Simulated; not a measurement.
# CH4O4W: a spread of methods and bases

Aim: run CH4O4W under a spread of inputs, and see what each costs and gives.

Method: the settings change from run to run; program: unnamed code, Gaussian basis.

2 further runs of the same task are left out: 2 for a known fault of the program. Runs told in other sessions of the task aren't counted.

## 1. The molecule

The geometry comes from an earlier relaxation with PBE0-D4 in a triple-zeta def2 set; it is a stationary point, not always the lowest conformer. W takes a core potential in def2 sets; no spin-orbit term is included.

SMILES `C[O][W](=[O])(=[O])[OH]`, 10 atoms, charge 0, spin multiplicity 1.

Atoms are counted from 1 here; the program's logs count them from 0.

Bond lengths: C1–O2 1.406 Å, C1–H7 1.093 Å, C1–H8 1.093 Å, C1–H9 1.091 Å, O2–W3 1.855 Å, W3–O4 1.707 Å, W3–O5 1.707 Å, W3–O6 1.882 Å, O6–H10 0.958 Å. Angles: O2–C1–H7 110.2°, O2–C1–H8 110.2°, O2–C1–H9 108.3°, H7–C1–H8 109.5°, H7–C1–H9 109.2°, H8–C1–H9 109.2°, C1–O2–W3 142.5°, O2–W3–O4 110.1°, O2–W3–O5 110.1°, O2–W3–O6 108.8°, O4–W3–O5 106.3°, O4–W3–O6 110.8°, O5–W3–O6 110.8°, W3–O6–H10 129.6°.

## 2. B97/x2c-TZVPPall

Set apart from the defaults: coordinates scaled by 1.25.

The input, in.yaml:

```yaml
crystal:
  periodic: [false, false, false]
  atoms:
    - {symbol: C, position_ang: [-0.272525, -1.957519, 1.436782]}
    - {symbol: O, position_ang: [0.403227, -0.546864, 0.634146]}
    - {symbol: W, position_ang: [-0.093634, 1.095533, -0.925232]}
    - {symbol: O, position_ang: [-0.595669, 0.201064, -2.796065]}
    - {symbol: O, position_ang: [-1.812957, 2.196867, -0.306321]}
    - {symbol: O, position_ang: [1.770159, 2.513537, -1.150691]}
    - {symbol: H, position_ang: [-1.386993, -1.609376, 2.145833]}
    - {symbol: H, position_ang: [-0.596806, -2.914464, 0.517494]}
    - {symbol: H, position_ang: [0.667188, -2.455144, 2.291590]}
    - {symbol: H, position_ang: [1.917984, 3.476389, -1.847523]}
basis:
  gaussian: {orbitals: x2c-TZVPPall}
hamiltonian: {xc: {name: B97}}
output: {forces: true}
```

Command:

```
dft run in.yaml --threads 4 --pin off --events-out ev --progress --plain --max-ram 11315MiB
```

What it wrote:

```text
Functional definition: B97
  name "B97"
  cite "Becke, J. Chem. Phys. 107, 8554 (1997) doi:10.1063/1.475007"
  parameter cx = 0.1943
  parameter cx0 = 0.8094
  parameter cx1 = 0.5073
  parameter cx2 = 0.7481
  parameter css0 = 0.1737
  parameter css1 = 2.3487
  parameter css2 = -2.4868
  parameter cos0 = 0.9454
  parameter cos1 = 0.7471
  parameter cos2 = -4.5961
  exchange = spin_sum(e_x_unif_s*poly(b97_u_x, cx0, cx1, cx2)) + cx*exact_x
  correlation = spin_sum(e_c_pw_same_spin*poly(b97_u_same, css0, css1, css2))
      + integral(e_c_pw_opposite_spin*poly(b97_u_opposite, cos0, cos1, cos2))
1969 factors; their error is unknown
mean field evaluation 1: about -448585.2128 eV, gradient 1.5e2 eV
mean field evaluation 2: about -447906.9994 eV, gradient 5.6e2 eV
mean field evaluation 4: about -448533.1993 eV, gradient 2.4e2 eV
mean field evaluation 8: about -448636.5028 eV, gradient 4.7e-1 eV
mean field -448636.95572403 eV, -16487.1040258075 hartree, gradient 2.8e-5 eV, S^2 0.000000; 0 other end points of the search recorded, 0 dependent functions left out
the calculation of the forces begins
reference -448636.95576941 eV, -16487.1040274751 hartree; 58, 58 occupied and 250, 250 virtual orbitals, 1969 factors
Total energy: -448636.95576941 eV, -16487.1040274751 hartree
Relativity: scalar
Atom 0 at    -0.272525    -1.957519     1.436782 Å, force    -0.806654    -0.754331     0.212430 eV/Å
Atom 1 at     0.403227    -0.546864     0.634146 Å, force    -2.044859     0.339774    -1.268089 eV/Å
Atom 2 at    -0.093634     1.095533    -0.925232 Å, force    -4.996693     0.057144    -2.486322 eV/Å
Atom 3 at    -0.595669     0.201064    -2.796065 Å, force     2.185466     3.885830     8.082878 eV/Å
Atom 4 at    -1.812957     2.196867    -0.306321 Å, force     7.449719    -4.744975    -2.683895 eV/Å
Atom 5 at     1.770159     2.513537    -1.150691 Å, force    -2.554421     1.332276    -2.306376 eV/Å
Atom 6 at    -1.386993    -1.609376     2.145833 Å, force     3.783072    -0.878086    -2.489379 eV/Å
Atom 7 at    -0.596806    -2.914464     0.517494 Å, force     1.183924     3.414608     2.866708 eV/Å
Atom 8 at     0.667188    -2.455144     2.291590 Å, force    -2.874603     2.043269    -3.032416 eV/Å
Atom 9 at     1.917984     3.476389    -1.847523 Å, force    -1.324952    -4.695509     3.104462 eV/Å
Dipole moment:     0.333217    -0.368767     0.460110 e Å
```

It took 24 s on 4 threads of Arm Neoverse V1, shared host; peak memory 1.5 GiB.

Largest force 9.231 eV/Å, dipole 3.25 D.

## 3. wPBEh/def2-TZVP

Options: relativity set to none.

The input, in.yaml:

```yaml
crystal:
  periodic: [false, false, false]
  atoms:
    - {symbol: C, position_ang: [-0.218020, -1.566015, 1.149425]}
    - {symbol: O, position_ang: [0.322581, -0.437491, 0.507317]}
    - {symbol: W, position_ang: [-0.074907, 0.876427, -0.740186]}
    - {symbol: O, position_ang: [-0.476535, 0.160852, -2.236852]}
    - {symbol: O, position_ang: [-1.450366, 1.757493, -0.245057]}
    - {symbol: O, position_ang: [1.416127, 2.010830, -0.920553]}
    - {symbol: H, position_ang: [-1.109594, -1.287500, 1.716666]}
    - {symbol: H, position_ang: [-0.477445, -2.331571, 0.413995]}
    - {symbol: H, position_ang: [0.533751, -1.964115, 1.833272]}
    - {symbol: H, position_ang: [1.534387, 2.781111, -1.478019]}
basis:
  gaussian: {orbitals: def2-TZVP}
hamiltonian: {xc: {name: wPBEh}, pseudopotentials: {relativity: none}}
output: {forces: true}
```

Same command.

What it wrote:

```text
Functional definition: wPBEh
  name "wPBEh"
  cite "Heyd, Scuseria & Ernzerhof, J. Chem. Phys. 118, 8207 (2003) doi:10.1063/1.1564060"
  cite "Krukau, Vydrov, Izmaylov & Scuseria, J. Chem. Phys. 125, 224106 (2006) doi:10.1063/1.2404663"
  cite "Heyd & Scuseria, J. Chem. Phys. 120, 7274 (2004) doi:10.1063/1.1668634"
  cite "Ernzerhof & Perdew, J. Chem. Phys. 109, 3313 (1998) doi:10.1063/1.476928"
  cite "Perdew, Burke & Ernzerhof, Phys. Rev. Lett. 77, 3865 (1996) doi:10.1103/PhysRevLett.77.3865"
  parent pbe
  parameter a = 0.25
  parameter omega = 0.11/bohr
  exchange = wpbe_x - a*pbe_x_sr(omega) + a*exact_x_sr(omega)
  correlation = pbe_c
1360 factors; their error is unknown
104 factors; integrals over basis functions are off by at most 2.8e-7 eV
mean field evaluation 1: about -11092.5746 eV, gradient 1.2e2 eV
mean field evaluation 2: about -10905.2065 eV, gradient 3.3e2 eV
mean field evaluation 4: about -11113.1257 eV, gradient 4.0e1 eV
mean field evaluation 8: about -11115.7589 eV, gradient 2.7e-1 eV
mean field evaluation 16: about -11115.7826 eV, gradient 1.7e-3 eV
mean field -11115.78262726 eV, -408.4974770037 hartree, gradient 6.7e-5 eV, S^2 0.000000; 0 other end points of the search recorded, 0 dependent functions left out
the calculation of the forces begins
reference -11115.78267199 eV, -408.4974786476 hartree; 28, 28 occupied and 191, 191 virtual orbitals, 1360 factors
Total energy: -11115.78267199 eV, -408.4974786476 hartree
Atom 0 at    -0.218020    -1.566015     1.149425 Å, force    -0.006603    -0.042331     0.030789 eV/Å
Atom 1 at     0.322581    -0.437491     0.507317 Å, force     0.017153    -0.044909     0.044395 eV/Å
Atom 2 at    -0.074907     0.876427    -0.740186 Å, force     0.047246     0.008102     0.016572 eV/Å
Atom 3 at    -0.476535     0.160852    -2.236852 Å, force    -0.028055    -0.053856    -0.119152 eV/Å
Atom 4 at    -1.450366     1.757493    -0.245057 Å, force    -0.105232     0.072806     0.038855 eV/Å
Atom 5 at     1.416127     2.010830    -0.920553 Å, force     0.058828     0.054512    -0.015113 eV/Å
Atom 6 at    -1.109594    -1.287500     1.716666 Å, force     0.008921    -0.005286    -0.002847 eV/Å
Atom 7 at    -0.477445    -2.331571     0.413995 Å, force     0.003168     0.004441     0.009253 eV/Å
Atom 8 at     0.533751    -1.964115     1.833272 Å, force    -0.008007     0.000231    -0.003971 eV/Å
Atom 9 at     1.534387     2.781111    -1.478019 Å, force     0.012579     0.006291     0.001219 eV/Å
Dipole moment:     0.421802    -0.157624     0.333947 e Å
```

Wall time 4.7 s (4 threads of Arm Neoverse V1, shared host); peak memory 0.62 GiB.

Largest force 0.134 eV/Å, dipole 2.69 D.

## 4. B3LYP/def2-mTZVPP

This run has atoms shaken by 0.15 Å.

The input, in.yaml:

```yaml
crystal:
  periodic: [false, false, false]
  atoms:
    - {symbol: C, position_ang: [-0.070400, -1.527381, 0.975536]}
    - {symbol: O, position_ang: [0.450467, -0.257293, 0.525574]}
    - {symbol: W, position_ang: [-0.130511, 1.045645, -0.649905]}
    - {symbol: O, position_ang: [-0.483298, 0.203990, -1.909148]}
    - {symbol: O, position_ang: [-1.223489, 1.812568, -0.096873]}
    - {symbol: O, position_ang: [1.430199, 1.848320, -0.838004]}
    - {symbol: H, position_ang: [-1.261513, -1.169536, 1.721158]}
    - {symbol: H, position_ang: [-0.766131, -2.416284, 0.267594]}
    - {symbol: H, position_ang: [0.471124, -2.056297, 1.703749]}
    - {symbol: H, position_ang: [1.724378, 2.453130, -1.628974]}
basis:
  gaussian: {orbitals: def2-mTZVPP}
hamiltonian: {xc: {name: B3LYP}}
output: {forces: true}
```

The command is unchanged.

What it wrote:

```text
Functional definition: B3LYP
  name "B3LYP"
  cite "Stephens, Devlin, Chabalowski & Frisch, J. Phys. Chem. 98, 11623 (1994) doi:10.1021/j100096a001"
  cite "Becke, Phys. Rev. A 38, 3098 (1988) doi:10.1103/PhysRevA.38.3098"
  cite "Lee, Yang & Parr, Phys. Rev. B 37, 785 (1988) doi:10.1103/PhysRevB.37.785"
  cite "Vosko, Wilk & Nusair, Can. J. Phys. 58, 1200 (1980) doi:10.1139/p80-159"
  parameter a0 = 0.2
  parameter ax = 0.72
  parameter ac = 0.81
  exchange = (1 - a0 - ax)*slater_x + ax*b88_x + a0*exact_x
  correlation = (1 - ac)*vwn_rpa_c + ac*lyp_c
1400 factors; their error is unknown
mean field evaluation 1: about -11095.6891 eV, gradient 1.2e2 eV
mean field evaluation 2: about -11026.1824 eV, gradient 2.3e2 eV
mean field evaluation 4: about -11115.5933 eV, gradient 2.4e1 eV
mean field evaluation 8: about -11116.5370 eV, gradient 2.6e-1 eV
mean field evaluation 16: about -11116.5581 eV, gradient 1.5e-3 eV
mean field -11116.55806973 eV, -408.5259739887 hartree, gradient 7.9e-5 eV, S^2 0.000000; 0 other end points of the search recorded, 0 dependent functions left out
the calculation of the forces begins
reference -11116.55833724 eV, -408.5259838195 hartree; 28, 28 occupied and 143, 143 virtual orbitals, 1400 factors
Total energy: -11116.55833724 eV, -408.5259838195 hartree
Atom 0 at    -0.070400    -1.527381     0.975536 Å, force    -7.372962     0.880538     0.141671 eV/Å
Atom 1 at     0.450467    -0.257293     0.525574 Å, force     0.065984    -4.480657     2.211035 eV/Å
Atom 2 at    -0.130511     1.045645    -0.649905 Å, force    24.947911   -12.698346     1.318269 eV/Å
Atom 3 at    -0.483298     0.203990    -1.909148 Å, force    -5.353530    -7.639570   -13.681145 eV/Å
Atom 4 at    -1.223489     1.812568    -0.096873 Å, force   -25.903651    17.728861    11.510254 eV/Å
Atom 5 at     1.430199     1.848320    -0.838004 Å, force     6.406782     6.115675    -3.840993 eV/Å
Atom 6 at    -1.261513    -1.169536     1.721158 Å, force     3.406786    -1.027763    -1.779468 eV/Å
Atom 7 at    -0.766131    -2.416284     0.267594 Å, force     2.842657     3.068566     1.082219 eV/Å
Atom 8 at     0.471124    -2.056297     1.703749 Å, force     1.421150    -0.247095     0.573251 eV/Å
Atom 9 at     1.724378     2.453130    -1.628974 Å, force    -0.461128    -1.700208     2.464907 eV/Å
Dipole moment:     0.222835     0.161326    -0.023551 e Å
```

It took 3.2 s on 4 threads of Arm Neoverse V1, shared host; peak memory 0.49 GiB.

Largest force 33.433 eV/Å, dipole 1.33 D.

(Part 1 of 2 ends here.)
